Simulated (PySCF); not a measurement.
# LiSe at other levels of theory, part 2 of 3

PySCF 2.14.0; each run moves one setting of the base script, with the edits that it forces. The steps go on from the part before.

### 5 Geometry optimisation

Edit 3 changes step after the SCF: none → optimize.

input.py

```python
from pyscf import gto, scf
from pyscf.geomopt.geometric_solver import optimize

mol = gto.M(
    atom='Li 0 0 0; Se 0 0 2.232',
    basis='sto-3g',
    charge=0,
    spin=1,
    verbose=4,
)
mf = scf.UHF(mol)
mf = mf.density_fit(auxbasis='def2-universal-jkfit')
mf.kernel()
mol_eq = optimize(mf, maxsteps=30)
print('optimised geometry (angstrom)')
print(mol_eq.tostring('raw'))
print('orbital energies (hartree):', [e[max(0, n-3):n+3].round(4) for e, n in zip(mf.mo_energy, mol.nelec)])
```

Launch:

```sh
$ OMP_NUM_THREADS=1 python input.py
```

Log:

```text
PySCF version 2.14.0

[INPUT] verbose = 4
[INPUT] num. atoms = 2
[INPUT] num. electrons = 37
[INPUT] charge = 0
[INPUT] spin (= nelec alpha-beta = 2S) = 1
[INPUT] symmetry False subgroup None
[INPUT] Mole.unit = angstrom
[INPUT] Symbol           X                Y                Z      unit          X                Y                Z       unit  Magmom
[INPUT]  1 Li     0.000000000000   0.000000000000   0.000000000000 AA    0.000000000000   0.000000000000   0.000000000000 Bohr   0.0
[INPUT]  2 Se     0.000000000000   0.000000000000   2.232000000000 AA    0.000000000000   0.000000000000   4.217868710029 Bohr   0.0

nuclear repulsion = 24.1828295312903
number of shells = 11
number of NR pGTOs = 69
number of NR cGTOs = 23
basis = sto-3g
ecp = {}

******** <class 'pyscf.df.df_jk.DFUHF'> ********
method = DFUHF
initial guess = minao
damping factor = 0
level_shift factor = 0
DIIS = <class 'pyscf.scf.diis.CDIIS'>
diis_start_cycle = 1
diis_space = 8
diis_damp = 0
SCF conv_tol = 1e-09
SCF conv_tol_grad = None
SCF max_cycles = 50
direct_scf = False
number electrons alpha = 19  beta = 18
Set gradient conv threshold to 3.16228e-05
******** <class 'pyscf.df.df.DF'> ********
auxbasis = def2-universal-jkfit
init E= -2377.24213581757
[... the frontier-level lines of each cycle are left out ...]

cycle= 1 E= -2380.85164925667  delta_E= -3.61  |g|= 0.197  |ddm|= 1.34
cycle= 2 E= -2380.92160363178  delta_E= -0.07  |g|= 0.0199  |ddm|= 0.777
cycle= 3 E= -2380.92234262299  delta_E= -0.000739  |g|= 0.00729  |ddm|= 0.0614
cycle= 4 E= -2380.92253056012  delta_E= -0.000188  |g|= 0.00357  |ddm|= 0.0338
cycle= 5 E= -2380.92261428631  delta_E= -8.37e-05  |g|= 0.00166  |ddm|= 0.0296
cycle= 6 E= -2380.92263655425  delta_E= -2.23e-05  |g|= 0.000753  |ddm|= 0.0174
cycle= 7 E= -2380.92264125199  delta_E= -4.7e-06  |g|= 0.000143  |ddm|= 0.0104
cycle= 8 E= -2380.92264138274  delta_E= -1.31e-07  |g|= 5.13e-05  |ddm|= 0.00143
cycle= 9 E= -2380.92264139865  delta_E= -1.59e-08  |g|= 1.39e-05  |ddm|= 0.000483
cycle= 10 E= -2380.9226413998  delta_E= -1.15e-09  |g|= 5.23e-06  |ddm|= 0.000124
cycle= 11 E= -2380.92264139997  delta_E= -1.67e-10  |g|= 9.4e-07  |ddm|= 5.4e-05
Extra cycle  E= -2380.92264139997  delta_E= -1.82e-12  |g|= 5.38e-07  |ddm|= 3.5e-06
converged SCF energy = -2380.92264139997  <S^2> = 0.76405439  2S+1 = 2.0140054
Create scanner for <class 'pyscf.df.grad.uhf.Gradients'>
Create scanner for <class 'pyscf.df.df_jk.DFUHF'>
input.py

Current date and time:

#|     Arguments passed to driver run_optimizer():      |#
logIni                    <dir>
maxiter                   30
----------------------------------------------------------
Custom engine selected.
Bonds will be generated from interatomic distances less than 1.20 times sum of covalent radii
6 internal coordinates being used (instead of 6 Cartesians)
Internal coordinate system (atoms numbered from 1):
Distance 1-2
Translation-X 1-2
Translation-Y 1-2
Translation-Z 1-2
Rotation-A 1-2
Rotation-B 1-2
Rotation-C 1-2
> ===== Optimization Info: ====
> Job type: Energy minimization
> Maximum number of optimization cycles: 30
> Initial / maximum trust radius (Angstrom): 0.100 / 0.300
> Convergence Criteria:
> Will converge when all 5 criteria are reached:
>  |Delta-E| < 1.00e-06
>  RMS-Grad  < 3.00e-04
>  Max-Grad  < 4.50e-04
>  RMS-Disp  < 1.20e-03
>  Max-Disp  < 1.80e-03
> === End Optimization Info ===

Geometry optimization cycle 1
Cartesian coordinates (Angstrom)
 Atom        New coordinates             dX        dY        dZ
  Li   0.000000   0.000000   0.000000    0.000000  0.000000  0.000000
  Se   0.000000   0.000000   2.232000    0.000000  0.000000  0.000000

WARN: Mole.unit (angstrom) is changed to Bohr

New geometry
   1 Li     0.000000000000   0.000000000000   0.000000000000 AA    0.000000000000   0.000000000000   0.000000000000 Bohr
   2 Se     0.000000000000   0.000000000000   2.232000000000 AA    0.000000000000   0.000000000000   4.217868710029 Bohr

******** <class 'pyscf.scf.hf.DFUHF_Scanner'> ********
method = DFUHF_Scanner
initial guess = minao
damping factor = 0
level_shift factor = 0
DIIS = <class 'pyscf.scf.diis.CDIIS'>
diis_start_cycle = 1
diis_space = 8
diis_damp = 0
SCF conv_tol = 1e-09
SCF conv_tol_grad = None
SCF max_cycles = 50
direct_scf = False
number electrons alpha = 19  beta = 18
Set gradient conv threshold to 3.16228e-05
******** <class 'pyscf.df.df.DF'> ********
auxbasis = def2-universal-jkfit
init E= -2380.92264139997
cycle= 1 E= -2380.92264139997  delta_E= -2.73e-12  |g|= 3.3e-07  |ddm|= 2.14e-06
Extra cycle  E= -2380.92264139997  delta_E= 2.27e-12  |g|= 2.09e-07  |ddm|= 1.35e-06
converged SCF energy = -2380.92264139997  <S^2> = 0.76405428  2S+1 = 2.0140052

******** <class 'pyscf.grad.rhf.Gradients_Scanner'> for <class 'pyscf.scf.hf.DFUHF_Scanner'> ********
unit = Eh/Bohr
--------------- DFUHF_Scanner gradients ---------------
         x                y                z
0 Li    -0.0000000000    -0.0000000000    -0.0103527678
1 Se     0.0000000000    -0.0000000000     0.0103527678
----------------------------------------------
cycle 1: E = -2380.9226414  dE = -2380.92  norm(grad) = 0.014641
Step    0 : Gradient = 1.035e-02/1.035e-02 (rms/max) Energy = -2380.9226414000
Hessian Eigenvalues: 5.00000e-02 5.00000e-02 5.00000e-02 ... 5.00000e-02 5.00000e-02 8.85020e-02

Geometry optimization cycle 2
Cartesian coordinates (Angstrom)
 Atom        New coordinates             dX        dY        dZ
  Li   0.000000  -0.000000   0.030951    0.000000 -0.000000  0.030951
  Se  -0.000000   0.000000   2.201049   -0.000000  0.000000 -0.030951
New geometry
   1 Li     0.000000000001  -0.000000000000   0.030951003391 AA    0.000000000001  -0.000000000000   0.058488919690 Bohr
   2 Se    -0.000000000014   0.000000000000   2.201048996607 AA   -0.000000000027   0.000000000001   4.159379790336 Bohr

******** <class 'pyscf.scf.hf.DFUHF_Scanner'> ********
method = DFUHF_Scanner
initial guess = minao
damping factor = 0
level_shift factor = 0
DIIS = <class 'pyscf.scf.diis.CDIIS'>
diis_start_cycle = 1
diis_space = 8
diis_damp = 0
SCF conv_tol = 1e-09
SCF conv_tol_grad = None
SCF max_cycles = 50
direct_scf = False
number electrons alpha = 19  beta = 18
Set gradient conv threshold to 3.16228e-05
******** <class 'pyscf.df.df.DF'> ********
auxbasis = def2-universal-jkfit
init E= -2380.9295202685
cycle= 1 E= -2380.92314861606  delta_E= 0.00637  |g|= 0.00349  |ddm|= 0.0348
cycle= 2 E= -2380.92317660628  delta_E= -2.8e-05  |g|= 0.00149  |ddm|= 0.0135
cycle= 3 E= -2380.92318545479  delta_E= -8.85e-06  |g|= 0.000627  |ddm|= 0.00815
cycle= 4 E= -2380.92318754315  delta_E= -2.09e-06  |g|= 0.000201  |ddm|= 0.0053
cycle= 5 E= -2380.92318778654  delta_E= -2.43e-07  |g|= 8.81e-05  |ddm|= 0.00172
cycle= 6 E= -2380.9231878409  delta_E= -5.44e-08  |g|= 3.12e-05  |ddm|= 0.00101
cycle= 7 E= -2380.9231878476  delta_E= -6.7e-09  |g|= 1.44e-05  |ddm|= 0.000304
cycle= 8 E= -2380.92318784922  delta_E= -1.62e-09  |g|= 5.13e-06  |ddm|= 0.000159
cycle= 9 E= -2380.92318784942  delta_E= -2.03e-10  |g|= 8.76e-07  |ddm|= 5.83e-05
Extra cycle  E= -2380.92318784943  delta_E= -1.82e-12  |g|= 5.38e-07  |ddm|= 3.16e-06
converged SCF energy = -2380.92318784943  <S^2> = 0.76255344  2S+1 = 2.0125143

******** <class 'pyscf.grad.rhf.Gradients_Scanner'> for <class 'pyscf.scf.hf.DFUHF_Scanner'> ********
unit = Eh/Bohr
--------------- DFUHF_Scanner gradients ---------------
         x                y                z
0 Li    -0.0000000000    -0.0000000000     0.0014321380
1 Se     0.0000000000     0.0000000000    -0.0014321380
----------------------------------------------
cycle 2: E = -2380.92318785  dE = -0.000546449  norm(grad) = 0.00202535
Step    1 : Displace = 3.095e-02/3.095e-02 (rms/max) Trust = 1.000e-01 (=) Grad = 1.432e-03/1.432e-03 (rms/max) E (change) = -2380.9231878494 (-5.464e-04) Quality = 0.902
Hessian Eigenvalues: 5.00000e-02 5.00000e-02 5.00000e-02 ... 5.00000e-02 5.00000e-02 1.00745e-01

Geometry optimization cycle 3
Cartesian coordinates (Angstrom)
 Atom        New coordinates             dX        dY        dZ
  Li   0.000000   0.000000   0.027190   -0.000000  0.000000 -0.003761
  Se  -0.000000  -0.000000   2.204810   -0.000000 -0.000000  0.003761
New geometry
   1 Li     0.000000000001   0.000000000000   0.027189742333 AA    0.000000000001   0.000000000000   0.051381166406 Bohr
   2 Se    -0.000000000014  -0.000000000001   2.204810257678 AA   -0.000000000027  -0.000000000001   4.166487543643 Bohr

******** <class 'pyscf.scf.hf.DFUHF_Scanner'> ********
method = DFUHF_Scanner
initial guess = minao
damping factor = 0
level_shift factor = 0
DIIS = <class 'pyscf.scf.diis.CDIIS'>
diis_start_cycle = 1
diis_space = 8
diis_damp = 0
SCF conv_tol = 1e-09
SCF conv_tol_grad = None
SCF max_cycles = 50
direct_scf = False
number electrons alpha = 19  beta = 18
Set gradient conv threshold to 3.16228e-05
******** <class 'pyscf.df.df.DF'> ********
auxbasis = def2-universal-jkfit
init E= -2380.92253043964
cycle= 1 E= -2380.92319640194  delta_E= -0.000666  |g|= 0.000434  |ddm|= 0.00429
cycle= 2 E= -2380.92319682942  delta_E= -4.27e-07  |g|= 0.000183  |ddm|= 0.00168
cycle= 3 E= -2380.92319696061  delta_E= -1.31e-07  |g|= 7.66e-05  |ddm|= 0.000988
cycle= 4 E= -2380.92319699123  delta_E= -3.06e-08  |g|= 2.42e-05  |ddm|= 0.000641
cycle= 5 E= -2380.92319699474  delta_E= -3.5e-09  |g|= 1.07e-05  |ddm|= 0.000204
cycle= 6 E= -2380.92319699555  delta_E= -8.1e-10  |g|= 3.82e-06  |ddm|= 0.000123
Extra cycle  E= -2380.9231969956  delta_E= -5.64e-11  |g|= 2.8e-06  |ddm|= 1.52e-05
converged SCF energy = -2380.9231969956  <S^2> = 0.76271818  2S+1 = 2.012678

******** <class 'pyscf.grad.rhf.Gradients_Scanner'> for <class 'pyscf.scf.hf.DFUHF_Scanner'> ********
unit = Eh/Bohr
--------------- DFUHF_Scanner gradients ---------------
         x                y                z
0 Li     0.0000000000    -0.0000000000    -0.0001385549
1 Se    -0.0000000000     0.0000000000     0.0001385549
----------------------------------------------
cycle 3: E = -2380.923197  dE = -9.14618e-06  norm(grad) = 0.000195946
Step    2 : Displace = 3.761e-03/3.761e-03 (rms/max) Trust = 1.414e-01 (+) Grad = 1.386e-04/1.386e-04 (rms/max) E (change) = -2380.9231969956 (-9.146e-06) Quality = 0.899
Hessian Eigenvalues: 5.00000e-02 5.00000e-02 5.00000e-02 ... 5.00000e-02 5.00000e-02 1.10492e-01

Geometry optimization cycle 4
Cartesian coordinates (Angstrom)
 Atom        New coordinates             dX        dY        dZ
  Li   0.000000   0.000000   0.027522   -0.000000  0.000000  0.000332
  Se  -0.000000  -0.000000   2.204478    0.000000 -0.000000 -0.000332
New geometry
   1 Li     0.000000000000   0.000000000000   0.027521532988 AA    0.000000000001   0.000000000000   0.052008159876 Bohr
   2 Se    -0.000000000013  -0.000000000002   2.204478467037 AA   -0.000000000025  -0.000000000004   4.165860550201 Bohr

******** <class 'pyscf.scf.hf.DFUHF_Scanner'> ********
method = DFUHF_Scanner
initial guess = minao
damping factor = 0
level_shift factor = 0
DIIS = <class 'pyscf.scf.diis.CDIIS'>
diis_start_cycle = 1
diis_space = 8
diis_damp = 0
SCF conv_tol = 1e-09
SCF conv_tol_grad = None
SCF max_cycles = 50
direct_scf = False
number electrons alpha = 19  beta = 18
Set gradient conv threshold to 3.16228e-05
******** <class 'pyscf.df.df.DF'> ********
auxbasis = def2-universal-jkfit
init E= -2380.92325702063
cycle= 1 E= -2380.923197079  delta_E= 5.99e-05  |g|= 3.83e-05  |ddm|= 0.000378
cycle= 2 E= -2380.92319708232  delta_E= -3.32e-09  |g|= 1.6e-05  |ddm|= 0.000148
cycle= 3 E= -2380.92319708334  delta_E= -1.01e-09  |g|= 6.54e-06  |ddm|= 8.71e-05
cycle= 4 E= -2380.92319708356  delta_E= -2.2e-10  |g|= 1.85e-06  |ddm|= 5.49e-05
Extra cycle  E= -2380.92319708357  delta_E= -1.55e-11  |g|= 1.18e-06  |ddm|= 8.1e-06
converged SCF energy = -2380.92319708357  <S^2> = 0.76271197  2S+1 = 2.0126718

******** <class 'pyscf.grad.rhf.Gradients_Scanner'> for <class 'pyscf.scf.hf.DFUHF_Scanner'> ********
unit = Eh/Bohr
--------------- DFUHF_Scanner gradients ---------------
         x                y                z
0 Li    -0.0000000000     0.0000000000    -0.0000013423
1 Se    -0.0000000000    -0.0000000000     0.0000013423
----------------------------------------------
cycle 4: E = -2380.92319708  dE = -8.79691e-08  norm(grad) = 1.8983e-06
Step    3 : Displace = 3.318e-04/3.318e-04 (rms/max) Trust = 2.000e-01 (+) Grad = 1.342e-06/1.342e-06 (rms/max) E (change) = -2380.9231970836 (-8.797e-08) Quality = 1.013
Hessian Eigenvalues: 5.00000e-02 5.00000e-02 5.00000e-02 ... 5.00000e-02 5.00000e-02 1.10492e-01
Converged! =D

    #| If this code has benefited your research, please support us by citing: |#
    #| Wang, L.-P.; Song, C.C. (2016) "Geometry optimization made simple with |#
    #| translation and rotation coordinates", J. Chem, Phys. 144, 214108.     |#
    #|                                     |#
optimised geometry (angstrom)
Li          0.00000000        0.00000000        0.02752153
Se         -0.00000000       -0.00000000        2.20447847
orbital energies (hartree): [array([-0.2952, -0.2715, -0.2431,  0.0809,  0.1786,  0.1899]), array([-0.6051, -0.2381, -0.2027,  0.0806,  0.1044,  0.1878])]
```

It took 1.6 s on 1 thread of Arm Neoverse V2, shared host.

This run: at the starting geometry E(SCF) = -2380.922641 Eh (no change), 11 cycles, ⟨S²⟩ = 0.764, optimised bond 2.177 Å in 4 steps; the optimisation lowers the energy by 0.015 eV.

Along the way:

| step | energy from step 1 (hartree) |
| --- | --- |
| 1 | 0.000000 |
| 2 | -0.000546 |
| 3 | -0.000556 |
| 4 | -0.000556 |

The bond:

| bond | before (Å) | after (Å) | change (Å) |
| --- | --- | --- | --- |
| Li1–Se2 | 2.232 | 2.177 | -0.055 |

### 6 Tpssh (UKS)

Edit 4 changes functional: none (Hartree–Fock) → tpssh; SCF type: UHF → UKS; step after the SCF: none → analyze.

input.py

```python
from pyscf import gto, dft

mol = gto.M(
    atom='Li 0 0 0; Se 0 0 2.232',
    basis='sto-3g',
    charge=0,
    spin=1,
    verbose=4,
)
mf = dft.UKS(mol, xc='tpssh')
mf = mf.density_fit(auxbasis='def2-universal-jkfit')
mf.kernel()
mf.analyze()
print('orbital energies (hartree):', [e[max(0, n-3):n+3].round(4) for e, n in zip(mf.mo_energy, mol.nelec)])
```

Launch:

```sh
$ OMP_NUM_THREADS=1 python input.py
```

Log:

```text
PySCF version 2.14.0

[INPUT] verbose = 4
[INPUT] num. atoms = 2
[INPUT] num. electrons = 37
[INPUT] charge = 0
[INPUT] spin (= nelec alpha-beta = 2S) = 1
[INPUT] symmetry False subgroup None
[INPUT] Mole.unit = angstrom
[INPUT] Symbol           X                Y                Z      unit          X                Y                Z       unit  Magmom
[INPUT]  1 Li     0.000000000000   0.000000000000   0.000000000000 AA    0.000000000000   0.000000000000   0.000000000000 Bohr   0.0
[INPUT]  2 Se     0.000000000000   0.000000000000   2.232000000000 AA    0.000000000000   0.000000000000   4.217868710029 Bohr   0.0

nuclear repulsion = 24.1828295312903
number of shells = 11
number of NR pGTOs = 69
number of NR cGTOs = 23
basis = sto-3g
ecp = {}

******** <class 'pyscf.df.df_jk.DFUKS'> ********
method = DFUKS
initial guess = minao
damping factor = 0
level_shift factor = 0
DIIS = <class 'pyscf.scf.diis.CDIIS'>
diis_start_cycle = 1
diis_space = 8
diis_damp = 0
SCF conv_tol = 1e-09
SCF conv_tol_grad = None
SCF max_cycles = 50
direct_scf = False
number electrons alpha = 19  beta = 18
XC library pyscf.dft.libxc version 7.0.0
    S. Lehtola, C. Steigemann, M. J.T. Oliveira, and M. A.L. Marques.,  SoftwareX 7, 1–5 (2018)
XC functionals = tpssh
    V. N. Staroverov, G. E. Scuseria, J. Tao, and J. P. Perdew.,  J. Chem. Phys. 119, 12129 (2003)
radial grids:
    Treutler-Ahlrichs [JCP 102, 346 (1995); DOI:10.1063/1.469408] (M4) radial grids

becke partition: Becke, JCP 88, 2547 (1988); DOI:10.1063/1.454033
pruning grids: <function nwchem_prune>
grids dens level: 3
symmetrized grids: False
atomic radii adjust function: <function treutler_atomic_radii_adjust>
small_rho_cutoff = 0
Set gradient conv threshold to 3.16228e-05
tot grids = 34152
******** <class 'pyscf.df.df.DF'> ********
auxbasis = def2-universal-jkfit
init E= -2379.12708076055
[... the frontier-level lines of each cycle are left out ...]

cycle= 1 E= -2382.17595566845  delta_E= -3.05  |g|= 0.219  |ddm|= 1.37
cycle= 2 E= -2381.28077870756  delta_E= 0.895  |g|= 0.908  |ddm|= 2.52
cycle= 3 E= -2382.27958593379  delta_E= -0.999  |g|= 0.0473  |ddm|= 1.83
cycle= 4 E= -2382.28306947263  delta_E= -0.00348  |g|= 0.00372  |ddm|= 0.132
cycle= 5 E= -2382.28309981356  delta_E= -3.03e-05  |g|= 0.000371  |ddm|= 0.0143
cycle= 6 E= -2382.28310071474  delta_E= -9.01e-07  |g|= 0.000121  |ddm|= 0.00354
cycle= 7 E= -2382.28310082001  delta_E= -1.05e-07  |g|= 1.54e-05  |ddm|= 0.00153
cycle= 8 E= -2382.28310082113  delta_E= -1.13e-09  |g|= 7.56e-07  |ddm|= 0.000156
cycle= 9 E= -2382.28310082114  delta_E= -6.37e-12  |g|= 1.34e-07  |ddm|= 7.38e-06
Extra cycle  E= -2382.28310082114  delta_E= 1.82e-12  |g|= 1.18e-07  |ddm|= 3.24e-06
converged SCF energy = -2382.28310082114  <S^2> = 0.75394056  2S+1 = 2.0039367
**** SCF Summaries ****
Total Energy =                       -2382.283100821135577
Nuclear Repulsion Energy =              24.182829531290324
One-electron Energy =                -3384.700147569877117
Two-electron Energy =                  978.234217217451032
Two-electron Coulomb Energy =         1067.972964699609747
DFT Exchange-Correlation Energy =      -89.738747482158772
**** MO energy ****
                             alpha | beta                alpha | beta
MO #1   energy= -448.281150234327  | -448.279838044209  occ= 1 | 1
MO #2   energy= -55.7690672925392  | -55.7680987478995  occ= 1 | 1
MO #3   energy= -51.0743234222512  | -51.0712930924056  occ= 1 | 1
MO #4   energy= -51.0704191570357  | -51.0697985986574  occ= 1 | 1
MO #5   energy= -51.0694612966834  | -51.0687934785061  occ= 1 | 1
MO #6   energy= -6.95678086558956  | -6.9537384267776   occ= 1 | 1
MO #7   energy= -5.00395086254121  | -4.99672731631929  occ= 1 | 1
MO #8   energy= -4.9909466872004   | -4.98923839341216  occ= 1 | 1
MO #9   energy= -4.98615912520587  | -4.98434439394765  occ= 1 | 1
MO #10  energy= -1.86533816666115  | -1.86548719807546  occ= 1 | 1
MO #11  energy= -0.964870009313654 | -0.960579722299729 occ= 1 | 1
MO #12  energy= -0.96252049070103  | -0.959016625622617 occ= 1 | 1
MO #13  energy= -0.959643242155616 | -0.956095825070925 occ= 1 | 1
MO #14  energy= -0.950858114394394 | -0.949687268623242 occ= 1 | 1
MO #15  energy= -0.950719489268317 | -0.949645241712333 occ= 1 | 1
MO #16  energy= -0.496456334368473 | -0.453973877289063 occ= 1 | 1
MO #17  energy= -0.173164509981365 | -0.14386138680719  occ= 1 | 1
MO #18  energy= -0.159643067255312 | -0.11387545184903  occ= 1 | 1
MO #19  energy= -0.129905853169265 | -0.0697470341537496 occ= 1 | 0
MO #20  energy= -0.0136493580419031 | -0.0131981189120623 occ= 0 | 0
MO #21  energy= 0.066957304215829  | 0.0723360068983321 occ= 0 | 0
MO #22  energy= 0.0721438195843122 | 0.0876339251779212 occ= 0 | 0
MO #23  energy= 0.242203103085162  | 0.253826183898507  occ= 0 | 0

To work with the spin densities directly, `use mulliken_meta_spin()` only printing them here.

 ** Mulliken spin pop alpha/beta on meta-lowdin orthogonal AOs **
 ** Mulliken Spin Density (per AO)  **
spin_pop of  0 Li 1s       -0.00004
spin_pop of  0 Li 2s       -0.02530
spin_pop of  0 Li 2px       0.05288
spin_pop of  0 Li 2py      -0.03169
spin_pop of  0 Li 2pz      -0.00105
spin_pop of  1 Se 1s        0.00000
spin_pop of  1 Se 2s        0.00000
spin_pop of  1 Se 3s       -0.00000
spin_pop of  1 Se 4s        0.00254
spin_pop of  1 Se 2px       0.00000
spin_pop of  1 Se 2py       0.00000
spin_pop of  1 Se 2pz       0.00000
spin_pop of  1 Se 3px       0.00058
spin_pop of  1 Se 3py       0.00003
spin_pop of  1 Se 3pz       0.00001
spin_pop of  1 Se 4px       0.94248
spin_pop of  1 Se 4py       0.03569
spin_pop of  1 Se 4pz       0.02386
spin_pop of  1 Se 3dxy     -0.00000
spin_pop of  1 Se 3dyz     -0.00001
spin_pop of  1 Se 3dz^2    -0.00003
spin_pop of  1 Se 3dxz      0.00002
spin_pop of  1 Se 3dx2-y2   -0.00000
 ** Mulliken Spin Density (per atom)  **
spin density of  0 Li =     -0.00519
spin density of  1 Se =      1.00519
 ** Mulliken pop alpha/beta on meta-lowdin orthogonal AOs **
 ** Mulliken pop       alpha | beta **
pop of  0 Li 1s        0.99941 | 0.99944
pop of  0 Li 2s        0.18817 | 0.21347
pop of  0 Li 2px       0.05371 | 0.00082
pop of  0 Li 2py       0.09266 | 0.12435
pop of  0 Li 2pz       0.03003 | 0.03107
pop of  1 Se 1s        1.00000 | 1.00000
pop of  1 Se 2s        0.99999 | 0.99999
pop of  1 Se 3s        0.99991 | 0.99991
pop of  1 Se 4s        0.96689 | 0.96435
pop of  1 Se 2px       1.00000 | 1.00000
pop of  1 Se 2py       1.00000 | 1.00000
pop of  1 Se 2pz       1.00000 | 1.00000
pop of  1 Se 3px       0.99983 | 0.99925
pop of  1 Se 3py       0.99978 | 0.99975
pop of  1 Se 3pz       0.99947 | 0.99946
pop of  1 Se 4px       0.94673 | 0.00424
pop of  1 Se 4py       0.90781 | 0.87211
pop of  1 Se 4pz       0.81688 | 0.79302
pop of  1 Se 3dxy      1.00000 | 1.00000
pop of  1 Se 3dyz      0.99975 | 0.99975
pop of  1 Se 3dz^2     0.99926 | 0.99929
pop of  1 Se 3dxz      0.99974 | 0.99972
pop of  1 Se 3dx2-y2    1.00000 | 1.00000
In total            19.00000 | 18.00000
 ** Mulliken atomic charges   ( Nelec_alpha | Nelec_beta ) **
charge of  0Li =      0.26687  (     1.36397      1.36916 )
charge of  1Se =     -0.26687  (    17.63603     16.63084 )
Dipole moment(X, Y, Z, Debye): -0.00000,  0.00000, -3.38356
orbital energies (hartree): [array([-0.1732, -0.1596, -0.1299, -0.0136,  0.067 ,  0.0721]), array([-0.454 , -0.1439, -0.1139, -0.0697, -0.0132,  0.0723])]
```

It took 2.1 s on 1 thread of Arm Neoverse V2, shared host.

Result: E(SCF) = -2382.283101 Eh, 9 cycles, ⟨S²⟩ = 0.754, μ = 3.38 D.

[end of part 2 of 3]
